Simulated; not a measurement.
# Nudged elastic band run: Si11O24, charge -2

input.yaml

```yaml
crystal:
  lattice:
    - [-2.49865, 4.327789, 5.4572]
    - [4.9973, 0.0, 5.4572]
    - [4.9973, 8.655578, 0.0]
  atoms:
    - { symbol: Si, position: [0.77658184, 0.23213608, 0.10792566] }
    - { symbol: Si, position: [0.17309142, 0.16503416, 0.17173685] }
    - { symbol: Si, position: [0.5785819, 0.07878516, 0.94590424] }
    - { symbol: O, position: [0.99047963, 0.12396503, 0.13064488] }
    - { symbol: O, position: [0.35051882, 0.15106951, 0.0155435] }
    - { symbol: O, position: [0.12188718, 0.7474999, 0.07010461] }
    - { symbol: O, position: [0.24365768, 1.03558439, 0.30925065] }
    - { symbol: O, position: [0.08814181, 0.40038807, 0.15924488] }
    - { symbol: O, position: [0.7206807, 0.12666944, 0.0145862] }
    - { symbol: Si, position: [0.76208359, 0.24697791, 0.61143509] }
    - { symbol: Si, position: [0.17694881, 0.16789817, 0.66687074] }
    - { symbol: Si, position: [0.58379525, 0.09840372, 0.43682098] }
    - { symbol: O, position: [0.98352176, 0.16640411, 0.62920075] }
    - { symbol: O, position: [0.36372554, 0.16895686, 0.52890411] }
    - { symbol: O, position: [0.27912228, 0.6987648, 0.57680731] }
    - { symbol: O, position: [0.21578968, 0.97733197, 0.80169292] }
    - { symbol: O, position: [0.1461089, 0.35955349, 0.72206544] }
    - { symbol: O, position: [0.7310643, 0.14488959, 0.50420672] }
    - { symbol: Si, position: [0.63487585, 0.66515706, 0.42667215] }
    - { symbol: Si, position: [0.02707314, 0.58858402, 0.22681624] }
    - { symbol: O, position: [0.40634018, 0.6421185, 0.44504125] }
    - { symbol: O, position: [0.77352986, 0.6516932, 0.26485073] }
    - { symbol: O, position: [0.61703179, 0.22043573, 0.26666619] }
    - { symbol: O, position: [0.70647672, 0.48257662, 0.5575032] }
    - { symbol: O, position: [0.62923812, 0.86454825, 0.4612108] }
    - { symbol: O, position: [0.0826547, 0.57059661, 0.36692392] }
    - { symbol: Si, position: [0.24237279, 0.75210442, 0.90321118] }
    - { symbol: Si, position: [0.69142292, 0.66017273, 0.89497498] }
    - { symbol: Si, position: [0.11150681, 0.5885069, 0.70990748] }
    - { symbol: O, position: [0.48149149, 0.66276792, 0.87512288] }
    - { symbol: O, position: [0.86963937, 0.67453772, 0.74178392] }
    - { symbol: O, position: [0.61561325, 0.18817092, 0.77214837] }
    - { symbol: O, position: [0.75785915, 0.46066361, 0.01351712] }
    - { symbol: O, position: [0.65412693, 0.84478844, 0.95833738] }
    - { symbol: O, position: [0.15828184, 0.62485879, 0.84414539] }
total_charge: -2
basis:
  ecutwfc: 420.0
kpoints:
  mp_grid: { grid: [2, 2, 2] }
hamiltonian:
  xc: lda
  pseudopotentials: { kind: paw, paw: { folder: soft_1 } }
scf:
  occupations: { method: gaussian, width: 0.05 }
  lower_state_search: "off"
neb:
  images: 7
  f_tol: 0.03
  initial_path: idpp
  max_iterations: 80
  spring: 2.0
  final_atoms:
    - { symbol: Si, position: [0.76743943, 0.22605738, 0.12033462] }
    - { symbol: Si, position: [0.16469163, 0.20008928, 0.18562348] }
    - { symbol: Si, position: [0.59012168, 0.05135949, 0.97698658] }
    - { symbol: O, position: [0.98932227, 0.2224649, 0.11326228] }
    - { symbol: O, position: [0.37361243, 0.14642036, 0.06712794] }
    - { symbol: O, position: [0.19572915, 0.72176951, 0.02793183] }
    - { symbol: O, position: [0.15130164, 1.01503519, 0.32900023] }
    - { symbol: O, position: [0.14576808, 0.39944235, 0.22429733] }
    - { symbol: O, position: [0.75816776, 0.09230636, 0.02542256] }
    - { symbol: Si, position: [0.69393843, 0.21771593, 0.62546947] }
    - { symbol: Si, position: [0.13324404, 0.16864171, 0.64770985] }
    - { symbol: Si, position: [0.54702905, 0.06356373, 0.45351012] }
    - { symbol: O, position: [0.93389097, 0.18756527, 0.60903599] }
    - { symbol: O, position: [0.31829814, 0.18203169, 0.50433311] }
    - { symbol: O, position: [0.15725739, 0.70378101, 0.54892963] }
    - { symbol: O, position: [0.18691295, 0.95972093, 0.7662054] }
    - { symbol: O, position: [0.11086842, 0.34401107, 0.72007105] }
    - { symbol: O, position: [0.67986019, 0.04414066, 0.55845066] }
    - { symbol: Si, position: [0.2697696, 0.78630428, 0.37982321] }
    - { symbol: Si, position: [0.11561741, 0.63939489, 0.20786386] }
    - { symbol: O, position: [0.49785872, 0.80311573, 0.35524473] }
    - { symbol: O, position: [0.91398491, 0.76127858, 0.27371864] }
    - { symbol: O, position: [0.62955234, 0.17607593, 0.2844037] }
    - { symbol: O, position: [0.57205475, 0.41934843, 0.55961469] }
    - { symbol: O, position: [0.5302176, 0.83547462, 0.47808861] }
    - { symbol: O, position: [0.28919268, 0.65347314, 0.27488267] }
    - { symbol: Si, position: [0.28197384, 0.74321166, 0.85634675] }
    - { symbol: Si, position: [0.67586875, 0.65746458, 0.91666667] }
    - { symbol: Si, position: [0.10727594, 0.56589392, 0.71299871] }
    - { symbol: O, position: [0.51771729, 0.71001218, 0.82328716] }
    - { symbol: O, position: [0.88481446, 0.65926533, 0.79696322] }
    - { symbol: O, position: [0.6115638, 0.1376042, 0.80540151] }
    - { symbol: O, position: [0.67406803, 0.44851885, 0.03637011] }
    - { symbol: O, position: [0.62332115, 0.81561605, 1.01004618] }
    - { symbol: O, position: [0.24102695, 0.5751656, 0.80791077] }
  order_check: true
```

Launched with:

```bash
$ dft run input.yaml --threads 4 --pin off --max-ram 10240MiB --backend cpu --events-out ev --progress --plain --runs-dir out
```

Output, in part (warnings, iteration lines):

```
NEB end point (image 0): max|allowed force component| = 1.755e-2 eV/Å (the criterion of neb.relax_end_points is 1.000e-2)
NEB end point (image 8): max|allowed force component| = 2.335e-2 eV/Å (the criterion of neb.relax_end_points is 1.000e-2)
NEB iter   1: max|band force component| = 1.236e1 eV/Å  barrier→ = 10.0287 eV  barrier← = 10.7496 eV  Δτ_max = 0.1987 Å  (150 SCF iters)
NEB iter   2: max|band force component| = 7.208e0 eV/Å  barrier→ = 7.0710 eV  barrier← = 7.7919 eV  Δτ_max = 0.2000 Å  (105 SCF iters)
NEB iter   3: max|band force component| = 6.679e0 eV/Å  barrier→ = 4.8850 eV  barrier← = 5.6059 eV  Δτ_max = 0.2000 Å  (111 SCF iters)
NEB iter   4: max|band force component| = 4.958e0 eV/Å  barrier→ = 4.6520 eV  barrier← = 5.3729 eV  Δτ_max = 0.1009 Å  (103 SCF iters)
NEB iter   5: max|band force component| = 1.753e0 eV/Å  barrier→ = 3.8439 eV  barrier← = 4.5648 eV  Δτ_max = 0.2000 Å  (85 SCF iters)
NEB iter   6: max|band force component| = 2.424e0 eV/Å  barrier→ = 3.5637 eV  barrier← = 4.2846 eV  Δτ_max = 0.1038 Å  (96 SCF iters)
NEB iter   7: max|band force component| = 1.152e0 eV/Å  barrier→ = 3.0642 eV  barrier← = 3.7851 eV  Δτ_max = 0.2000 Å  (85 SCF iters)
NEB iter   8: max|band force component| = 1.546e0 eV/Å  barrier→ = 2.2954 eV  barrier← = 3.0163 eV  Δτ_max = 0.1982 Å  (90 SCF iters)
[... lines left out ...]
Error: NEB band did not converge after 80 iterations: max|band force component| = 5.95e-2 eV/Å (threshold 3.0e-2); raise `neb.max_iterations` in a new run, which can start from the last band evaluated (`neb.initial_path`, with `crystal.atoms` and `neb.final_atoms` set to its first and last images), …
```

The run ended unconverged. The band didn't meet its force threshold, so its energies are provisional: the largest band force was still 0.06 eV/Å, and over the last iterations the top stayed at 0.93 eV. Neighbouring images lie up to 1.7 Å apart, so the band is torn or far too coarse. Limits of this set-up: coarse k mesh, PAW files made for another functional, charged cell in a uniform background, uncorrected.

Final band (atoms are numbered from 1 in the order of the input):

```csv
image,path coordinate (Å),energy (eV),O15–O21 (Å),Si19–O22 (Å),Si19–O24 (Å)
0,0.00,0.00,1.44,1.61,1.62
1,1.42,0.32,1.46,1.62,1.62
2,2.82,0.25,2.45,1.72,1.68
3,4.22,0.26,2.61,1.87,1.66
4,5.62,0.85,2.76,2.81,1.65
5,7.02,0.93,2.62,3.21,1.63
6,8.75,0.62,2.72,3.99,2.40
7,10.48,-0.48,2.76,3.44,3.03
8,12.20,-0.72,2.75,3.23,3.34
```

Run time: 23 min on 4 threads of AMD EPYC 9R45 96-Core Processor (Zen 5), with other jobs on the host, peak memory 3.2 GiB.
